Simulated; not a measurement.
# MoHO+ (singlet): correlated methods under varied settings

Aim: run MoHO+ (singlet) at one geometry under a spread of methods and options, and see what each costs and gives.

Method: the settings change from run to run; program: unnamed code, Gaussian basis.

15 further runs of the same task are left out: 7 that didn't finish, 8 set aside as unsound or not needed. Runs told in other sessions of the task aren't counted.

**1. The system**

The geometry is a PBE0/def2-TZVP stationary point (not a proven minimum) of the parent state, kept for this charge and spin. No spin-orbit coupling is included. Elements past krypton take def2 core potentials.

3 atoms, charge 1, spin multiplicity 1.

Atoms are counted from 1 here; the program's logs count them from 0.

Bond lengths: Mo1–O2 1.645 Å, Mo1–H3 1.722 Å. Angles: O2–Mo1–H3 112.1°.

**2. BCCD(T) on RHF/def2-SVP**

in.yaml

```yaml
crystal:
  periodic: [false, false, false]
  atoms:
    - {symbol: Mo, position_ang: [0.000000, -0.033589, 0.225249]}
    - {symbol: O, position_ang: [0.000000, 0.106921, -1.414198]}
    - {symbol: H, position_ang: [0.000000, 1.499931, 1.007894]}
basis:
  gaussian: {orbitals: def2-SVP}
total_charge: 1
magnetization: {spin_polarized: false}
correlation: {method: bccd_t, electrons: valence}
accuracy: high
```

The run is started by

```console
$ dft run in.yaml --threads 1 --pin off --events-out ev --progress --plain --max-ram 2393MiB
```

Standard output:

```text
Functional definition: HF
  name "HF"
  cite "Fock, Z. Phys. 61, 126 (1930) doi:10.1007/BF01340294"
  parent pbe
  exchange = exact_x
  correlation = 0
1021 factors; integrals over basis functions are off by at most 3.4e-9 eV
mean field evaluation 1: about -3865.9848 eV, gradient 7.8e1 eV
mean field evaluation 2: about -3865.9947 eV, gradient 7.8e1 eV
mean field evaluation 4: about -3878.2012 eV, gradient 6.8e0 eV
mean field evaluation 8: about -3878.4647 eV, gradient 6.0e-1 eV
mean field evaluation 16: about -3878.4802 eV, gradient 2.2e-8 eV
mean field evaluation 32: about -3877.8185 eV, gradient 2.9e-1 eV
mean field evaluation 64: about -3878.4748 eV, gradient 5.9e-1 eV
mean field evaluation 96: about -3877.8113 eV, gradient 6.9e-3 eV
mean field evaluation 128: about -3877.5267 eV, gradient 3.7e0 eV
mean field evaluation 160: about -3874.4699 eV, gradient 3.8e-1 eV
mean field evaluation 192: about -3877.8113 eV, gradient 2.0e-2 eV
mean field evaluation 224: about -3866.9237 eV, gradient 3.5e-1 eV
mean field evaluation 256: about -3865.0879 eV, gradient 5.9e-1 eV
mean field evaluation 288: about -3870.6964 eV, gradient 2.0e1 eV
mean field evaluation 320: about -3861.5003 eV, gradient 3.3e1 eV
mean field -3878.48015977 eV, -142.5315169433 hartree, gradient 9.1e-8 eV, S^2 0.000000; 9 other end points of the search recorded, 0 dependent functions left out; unrestricted orbitals would lower it
determinant -3878.48015977 eV, -142.5315169433 hartree, with singles and doubles -3892.20311619 eV, -143.0358262898 hartree
determinant -3877.81128922 eV, -142.5069364040 hartree, with singles and doubles -3891.48779075 eV, -143.0095385648 hartree
1 core orbitals not correlated: weight in the atoms' cores, before any rotation towards them, 1.000 or more for the frozen orbitals, at most 0.000 for the correlated occupied ones
reference -3878.48015977 eV, -142.5315169433 hartree; 10, 10 occupied and 39, 39 virtual orbitals, 1021 factors
second order -14.56440800 eV of doubles, -0.00000000 eV of singles
cycle   1  -13.45262346 eV  change    2.7e-1 eV  update   7.0e-2
cycle   2  -13.55483032 eV  change   -1.0e-1 eV  update   5.1e-2
cycle   3  -13.60708152 eV  change   -5.2e-2 eV  update   9.6e-3
cycle   4  -13.58712183 eV  change    2.0e-2 eV  update   4.5e-3
cycle   5  -13.58932345 eV  change   -2.2e-3 eV  update   3.1e-3
cycle   6  -13.58913434 eV  change    1.9e-4 eV  update   2.2e-3
cycle   7  -13.58944527 eV  change   -3.1e-4 eV  update   1.1e-3
cycle   8  -13.58943395 eV  change    1.1e-5 eV  update   6.3e-4
cycle   9  -13.58943392 eV  change    3.1e-8 eV  update   3.9e-4
cycle  10  -13.58970194 eV  change   -2.7e-4 eV  update   2.6e-4
cycle  11  -13.58956779 eV  change    1.3e-4 eV  update   1.4e-4
cycle  12  -13.58965020 eV  change   -8.2e-5 eV  update   7.6e-5
cycle  13  -13.58970826 eV  change   -5.8e-5 eV  update   4.1e-5
cycle  14  -13.58967732 eV  change    3.1e-5 eV  update   1.8e-5
cycle  15  -13.58968998 eV  change   -1.3e-5 eV  update   1.0e-5
cycle  16  -13.58969530 eV  change   -5.3e-6 eV  update   5.1e-6
cycle  17  -13.58968731 eV  change    8.0e-6 eV  update   3.0e-6
cycle  18  -13.58969121 eV  change   -3.9e-6 eV  update   2.0e-6
cycle  19  -13.58968609 eV  change    5.1e-6 eV  update   1.4e-6
cycle  20  -13.58968777 eV  change   -1.7e-6 eV  update   8.5e-7
cycle  21  -13.58968686 eV  change    9.1e-7 eV  update   5.4e-7
cycle  22  -13.58968695 eV  change   -9.1e-8 eV  update   3.4e-7
cycle  23  -13.58968719 eV  change   -2.4e-7 eV  update   2.1e-7
cycle  24  -13.58968700 eV  change    1.9e-7 eV  update   1.3e-7
cycle  25  -13.58968647 eV  change    5.3e-7 eV  update   1.9e-7
cycle  26  -13.58968662 eV  change   -1.5e-7 eV  update   1.1e-7
cycle  27  -13.58968654 eV  change    8.2e-8 eV  update   7.0e-8
cycle  28  -13.58968655 eV  change   -1.0e-8 eV  update   4.7e-8
cycle  29  -13.58968655 eV  change   -1.1e-9 eV  update   2.8e-8
cycle  30  -13.58968655 eV  change   -4.5e-9 eV  update   1.8e-8
cycle  31  -13.58968653 eV  change    1.9e-8 eV  update   1.2e-8
cycle  32  -13.58968654 eV  change   -5.1e-9 eV  update   8.4e-9
cycle  33  -13.58968653 eV  change    2.4e-9 eV  update   4.6e-9
cycle  34  -13.58968653 eV  change    3.0e-9 eV  update   2.8e-9
cycle  35  -13.58968654 eV  change   -3.4e-9 eV  update   1.7e-9
cycle  36  -13.58968653 eV  change    3.3e-9 eV  update  9.5e-10
cycle  37  -13.58968653 eV  change  -8.7e-10 eV  update  5.3e-10
perturbative correction -1.05070408 eV, -0.0386126627 hartree
Total energy: -3893.12055038 eV, -143.0695413747 hartree
```

Run time: 5.5 s. Hardware: 1 thread of Arm Neoverse V1, shared host.

From the report: correlation -14.6404 eV; largest double amplitude 0.06.

**3. CCSD(T)/def2-SVPD**

in.yaml, as its differences from that of step 2:

```diff
@@ -7,6 +7,8 @@
 basis:
-  gaussian: {orbitals: def2-SVP}
+  gaussian: {orbitals: def2-SVPD}
 total_charge: 1
 magnetization: {spin_polarized: false}
-correlation: {method: bccd_t, electrons: valence}
-accuracy: high
+hamiltonian: {xc: {name: B3LYP}, pseudopotentials: {relativity: none}}
+correlation: {method: ccsd_t, electrons: all}
+scf: {lower_state_search: off}
+output: {forces: true}
```

Launched as before.

Standard output:

```text
Functional definition: B3LYP
  name "B3LYP"
  cite "Stephens, Devlin, Chabalowski & Frisch, J. Phys. Chem. 98, 11623 (1994) doi:10.1021/j100096a001"
  cite "Becke, Phys. Rev. A 38, 3098 (1988) doi:10.1103/PhysRevA.38.3098"
  cite "Lee, Yang & Parr, Phys. Rev. B 37, 785 (1988) doi:10.1103/PhysRevB.37.785"
  cite "Vosko, Wilk & Nusair, Can. J. Phys. 58, 1200 (1980) doi:10.1139/p80-159"
  parameter a0 = 0.2
  parameter ax = 0.72
  parameter ac = 0.81
  exchange = (1 - a0 - ax)*slater_x + ax*b88_x + a0*exact_x
  correlation = (1 - ac)*vwn_rpa_c + ac*lyp_c
these checks for a lower state are left out or cut short: starts, cluster_reference, orbital_swaps, neighbouring_geometries, increment
629 factors; integrals over basis functions are off by at most 1.2e-3 eV
mean field evaluation 1: about -3883.4810 eV, gradient 1.1e2 eV
mean field evaluation 2: about -3883.4825 eV, gradient 1.1e2 eV
mean field evaluation 4: about -3904.6887 eV, gradient 3.6e1 eV
mean field evaluation 8: about -3907.7950 eV, gradient 1.0e0 eV
mean field evaluation 16: about -3907.7967 eV, gradient 2.2e-4 eV
mean field -3907.79674038 eV, -143.6088814092 hartree, gradient 2.4e-6 eV, S^2 0.000000; 0 other end points of the search recorded, 0 dependent functions left out; unrestricted orbitals would lower it
reference -3877.91177546 eV, -142.5106292053 hartree; 11, 11 occupied and 54, 54 virtual orbitals, 629 factors
second order -16.67549611 eV of doubles, -0.69416021 eV of singles
cycle   1  -12.61282245 eV  change     4.7e0 eV  update   3.6e-1
cycle   2  -14.61058352 eV  change    -2.0e0 eV  update   3.2e-1
cycle   3  -14.82255818 eV  change   -2.1e-1 eV  update   2.9e-2
cycle   4  -14.81817189 eV  change    4.4e-3 eV  update   1.5e-2
cycle   5  -14.84085649 eV  change   -2.3e-2 eV  update   6.9e-3
cycle   6  -14.84463767 eV  change   -3.8e-3 eV  update   4.3e-3
cycle   7  -14.83353099 eV  change    1.1e-2 eV  update   3.2e-3
cycle   8  -14.83536378 eV  change   -1.8e-3 eV  update   2.0e-3
cycle   9  -14.84035844 eV  change   -5.0e-3 eV  update   1.1e-3
cycle  10  -14.83934978 eV  change    1.0e-3 eV  update   6.2e-4
cycle  11  -14.83908402 eV  change    2.7e-4 eV  update   3.3e-4
cycle  12  -14.83919224 eV  change   -1.1e-4 eV  update   2.0e-4
cycle  13  -14.83940630 eV  change   -2.1e-4 eV  update   1.2e-4
cycle  14  -14.83917006 eV  change    2.4e-4 eV  update   6.8e-5
cycle  15  -14.83930003 eV  change   -1.3e-4 eV  update   4.1e-5
cycle  16  -14.83935737 eV  change   -5.7e-5 eV  update   2.6e-5
cycle  17  -14.83929351 eV  change    6.4e-5 eV  update   1.6e-5
cycle  18  -14.83931592 eV  change   -2.2e-5 eV  update   1.1e-5
cycle  19  -14.83931666 eV  change   -7.3e-7 eV  update   6.4e-6
cycle  20  -14.83930073 eV  change    1.6e-5 eV  update   3.7e-6
cycle  21  -14.83930346 eV  change   -2.7e-6 eV  update   2.6e-6
cycle  22  -14.83930584 eV  change   -2.4e-6 eV  update   1.4e-6
cycle  23  -14.83930533 eV  change    5.1e-7 eV  update   9.6e-7
cycle  24  -14.83930679 eV  change   -1.5e-6 eV  update   6.3e-7
cycle  25  -14.83930608 eV  change    7.1e-7 eV  update   4.7e-7
cycle  26  -14.83930615 eV  change   -6.9e-8 eV  update   3.4e-7
perturbative correction -1.08568437 eV, -0.0398981647 hartree
the calculation of the forces begins
Total energy: -3893.83676598 eV, -143.0958618124 hartree
Atom 0 at     0.000000    -0.033589     0.225249 Å, force    -0.000000    -0.107005     0.130058 eV/Å
Atom 1 at     0.000000     0.106921    -1.414198 Å, force    -0.000000     0.529474     0.717323 eV/Å
Atom 2 at     0.000000     1.499931     1.007894 Å, force    -0.000000    -0.422469    -0.847381 eV/Å
Dipole moment:     0.000000    -0.504773     0.646491 e Å
Checks for a lower state left out: starts, cluster_reference, orbital_swaps, neighbouring_geometries, increment
```

It took 19 s on 1 thread of Arm Neoverse V1, shared host.

From the report: correlation -15.9250 eV; T1 0.010; largest double amplitude 0.06. The orbitals are Kohn-Sham ones, so correlation energy and T1 don't compare with those on Hartree-Fock orbitals.

**4. BCCD on RHF/def2-mTZVP**

in.yaml

```yaml
crystal:
  periodic: [false, false, false]
  atoms:
    - {symbol: Mo, position_ang: [0.000000, -0.033589, 0.225249]}
    - {symbol: O, position_ang: [0.000000, 0.106921, -1.414198]}
    - {symbol: H, position_ang: [0.000000, 1.499931, 1.007894]}
basis:
  gaussian: {orbitals: def2-mTZVP, point_charges: [{charge: 0.50, position_ang: [3.463, -0.119, -0.256]}]}
total_charge: 1
magnetization: {spin_polarized: false}
correlation: {method: bccd, electrons: valence}
accuracy: high
output: {forces: true}
```

Same command.

Standard output:

```text
Functional definition: HF
  name "HF"
  cite "Fock, Z. Phys. 61, 126 (1930) doi:10.1007/BF01340294"
  parent pbe
  exchange = exact_x
  correlation = 0
1180 factors; integrals over basis functions are off by at most 4.0e-9 eV
mean field evaluation 1: about -3862.8666 eV, gradient 8.7e1 eV
mean field evaluation 2: about -3862.8750 eV, gradient 8.7e1 eV
mean field evaluation 4: about -3877.5537 eV, gradient 8.5e0 eV
mean field evaluation 8: about -3878.2948 eV, gradient 1.2e0 eV
mean field evaluation 16: about -3878.3600 eV, gradient 1.7e-1 eV
mean field evaluation 32: about -3878.9192 eV, gradient 3.1e-8 eV
mean field evaluation 64: about -3878.9075 eV, gradient 4.3e-1 eV
mean field evaluation 96: about -3868.8787 eV, gradient 1.4e1 eV
mean field evaluation 128: about -3877.5697 eV, gradient 5.3e0 eV
mean field evaluation 160: about -3863.8002 eV, gradient 3.3e1 eV
mean field evaluation 192: about -3878.9192 eV, gradient 2.9e-3 eV
mean field evaluation 224: about -3872.1017 eV, gradient 1.6e1 eV
mean field evaluation 256: about -3868.7121 eV, gradient 1.7e1 eV
mean field evaluation 288: about -3871.9116 eV, gradient 1.6e1 eV
mean field evaluation 320: about -3861.9293 eV, gradient 3.6e0 eV
mean field evaluation 352: about -3878.9198 eV, gradient 4.2e-1 eV
mean field evaluation 384: about -3878.9189 eV, gradient 9.3e-2 eV
mean field -3878.91922731 eV, -142.5476523777 hartree, gradient 3.1e-8 eV, S^2 0.000000; 9 other end points of the search recorded, 0 dependent functions left out; unrestricted orbitals would lower it
determinant -3878.91922731 eV, -142.5476523777 hartree, with singles and doubles -3891.82548062 eV, -143.0219484388 hartree
determinant -3878.34705301 eV, -142.5266253599 hartree, with singles and doubles -3891.38563799 eV, -143.0057845201 hartree
determinant -3878.91922731 eV, -142.5476523777 hartree, with singles and doubles -3891.83607441 eV, -143.0223377535 hartree
determinant -3878.34705301 eV, -142.5266253599 hartree, with singles and doubles -3891.42413117 eV, -143.0071991186 hartree
1 core orbitals not correlated: weight in the atoms' cores, before any rotation towards them, 1.000 or more for the frozen orbitals, at most 0.000 for the correlated occupied ones
reference -3878.91922731 eV, -142.5476523777 hartree; 10, 10 occupied and 49, 49 virtual orbitals, 1180 factors
second order -13.89242966 eV of doubles, -0.00000000 eV of singles
cycle   1  -12.68348439 eV  change    2.3e-1 eV  update   5.6e-2
cycle   2  -12.78307750 eV  change   -1.0e-1 eV  update   4.2e-2
cycle   3  -12.81780294 eV  change   -3.5e-2 eV  update   6.5e-3
cycle   4  -12.80462328 eV  change    1.3e-2 eV  update   1.8e-3
cycle   5  -12.80563416 eV  change   -1.0e-3 eV  update   1.0e-3
cycle   6  -12.80625095 eV  change   -6.2e-4 eV  update   6.8e-4
cycle   7  -12.80638577 eV  change   -1.3e-4 eV  update   5.6e-4
cycle   8  -12.80647583 eV  change   -9.0e-5 eV  update   4.8e-4
cycle   9  -12.80644140 eV  change    3.4e-5 eV  update   4.3e-4
cycle  10  -12.80655575 eV  change   -1.1e-4 eV  update   4.0e-4
cycle  11  -12.80653714 eV  change    1.9e-5 eV  update   3.6e-4
cycle  12  -12.80664380 eV  change   -1.1e-4 eV  update   3.2e-4
cycle  13  -12.80675488 eV  change   -1.1e-4 eV  update   2.6e-4
cycle  14  -12.80664519 eV  change    1.1e-4 eV  update   1.8e-4
cycle  15  -12.80667480 eV  change   -3.0e-5 eV  update   1.3e-4
cycle  16  -12.80669849 eV  change   -2.4e-5 eV  update   8.3e-5
cycle  17  -12.80668227 eV  change    1.6e-5 eV  update   5.7e-5
cycle  18  -12.80672208 eV  change   -4.0e-5 eV  update   3.6e-5
cycle  19  -12.80670200 eV  change    2.0e-5 eV  update   2.2e-5
cycle  20  -12.80670515 eV  change   -3.1e-6 eV  update   1.4e-5
cycle  21  -12.80670461 eV  change    5.4e-7 eV  update   1.0e-5
cycle  22  -12.80669808 eV  change    6.5e-6 eV  update   8.1e-6
cycle  23  -12.80669658 eV  change    1.5e-6 eV  update   6.0e-6
cycle  24  -12.80669375 eV  change    2.8e-6 eV  update   3.8e-6
cycle  25  -12.80669267 eV  change    1.1e-6 eV  update   2.4e-6
cycle  26  -12.80669346 eV  change   -7.9e-7 eV  update   1.5e-6
cycle  27  -12.80669224 eV  change    1.2e-6 eV  update   1.0e-6
cycle  28  -12.80669257 eV  change   -3.3e-7 eV  update   5.8e-7
cycle  29  -12.80669212 eV  change    4.5e-7 eV  update   3.7e-7
cycle  30  -12.80669209 eV  change    2.9e-8 eV  update   2.8e-7
cycle  31  -12.80669210 eV  change   -3.4e-9 eV  update   2.2e-7
cycle  32  -12.80669210 eV  change   -7.6e-9 eV  update   2.0e-7
cycle  33  -12.80669200 eV  change    1.0e-7 eV  update   1.8e-7
cycle  34  -12.80669099 eV  change    1.0e-6 eV  update   2.6e-7
cycle  35  -12.80669147 eV  change   -4.8e-7 eV  update   2.0e-7
cycle  36  -12.80669130 eV  change    1.7e-7 eV  update   1.6e-7
cycle  37  -12.80669131 eV  change   -5.8e-9 eV  update   1.5e-7
cycle  38  -12.80669147 eV  change   -1.6e-7 eV  update   1.4e-7
cycle  39  -12.80669147 eV  change   8.5e-10 eV  update   1.3e-7
cycle  40  -12.80669154 eV  change   -6.6e-8 eV  update   1.0e-7
cycle  41  -12.80669147 eV  change    6.4e-8 eV  update   7.8e-8
cycle  42  -12.80669148 eV  change   -7.8e-9 eV  update   5.7e-8
cycle  43  -12.80669146 eV  change    1.5e-8 eV  update   4.5e-8
cycle  44  -12.80669148 eV  change   -1.4e-8 eV  update   3.4e-8
cycle  45  -12.80669145 eV  change    2.4e-8 eV  update   2.3e-8
cycle  46  -12.80669146 eV  change   -1.9e-9 eV  update   1.5e-8
cycle  47  -12.80669146 eV  change   4.7e-10 eV  update   1.1e-8
cycle  48  -12.80669145 eV  change    1.0e-8 eV  update   7.5e-9
cycle  49  -12.80669145 eV  change   -2.2e-9 eV  update   4.9e-9
cycle  50  -12.80669145 eV  change    1.9e-9 eV  update   3.2e-9
cycle  51  -12.80669145 eV  change  -5.9e-10 eV  update   2.1e-9
the calculation of the forces begins
Total energy: -3891.72591876 eV, -143.0182896077 hartree
Atom 0 at     0.000000    -0.033589     0.225249 Å, force    -0.966914    -0.502542    -1.019839 eV/Å
Atom 1 at     0.000000     0.106921    -1.414198 Å, force     0.238198     0.402851     1.782029 eV/Å
Atom 2 at     0.000000     1.499931     1.007894 Å, force     0.098194     0.062094    -0.583992 eV/Å
Dipole moment:    -0.111566    -0.503572     0.721897 e Å
```

Run time: 45 s. Hardware: 1 thread of Arm Neoverse V1, shared host; peak memory 0.4 GiB.

From the report: correlation -12.8067 eV; largest double amplitude 0.08.

**5. The runs in one table**

```
                                         level  correlated  functions  energy (eV)   time
                       BCCD(T) on RHF/def2-SVP     valence         50   -3893.1206  5.5 s
         CCSD(T)/def2-SVPD (on B3LYP orbitals)         all         65   -3893.8368   19 s
BCCD on RHF/def2-mTZVP (beside a point charge)     valence         60   -3891.7259   45 s
```

**6. Outcome**

```
quantity                                                 value
    runs                                                     3
quickest                        BCCD(T) on RHF/def2-SVP, 5.5 s
 slowest  BCCD on RHF/def2-mTZVP (beside a point charge), 45 s
```

What this shows: Total energies in different bases, with other cores or another treatment of relativity can't be set against each other. BCCD on RHF/def2-mTZVP (beside a point charge) took 8 times as long as BCCD(T) on RHF/def2-SVP; the jobs differ in more than the method.
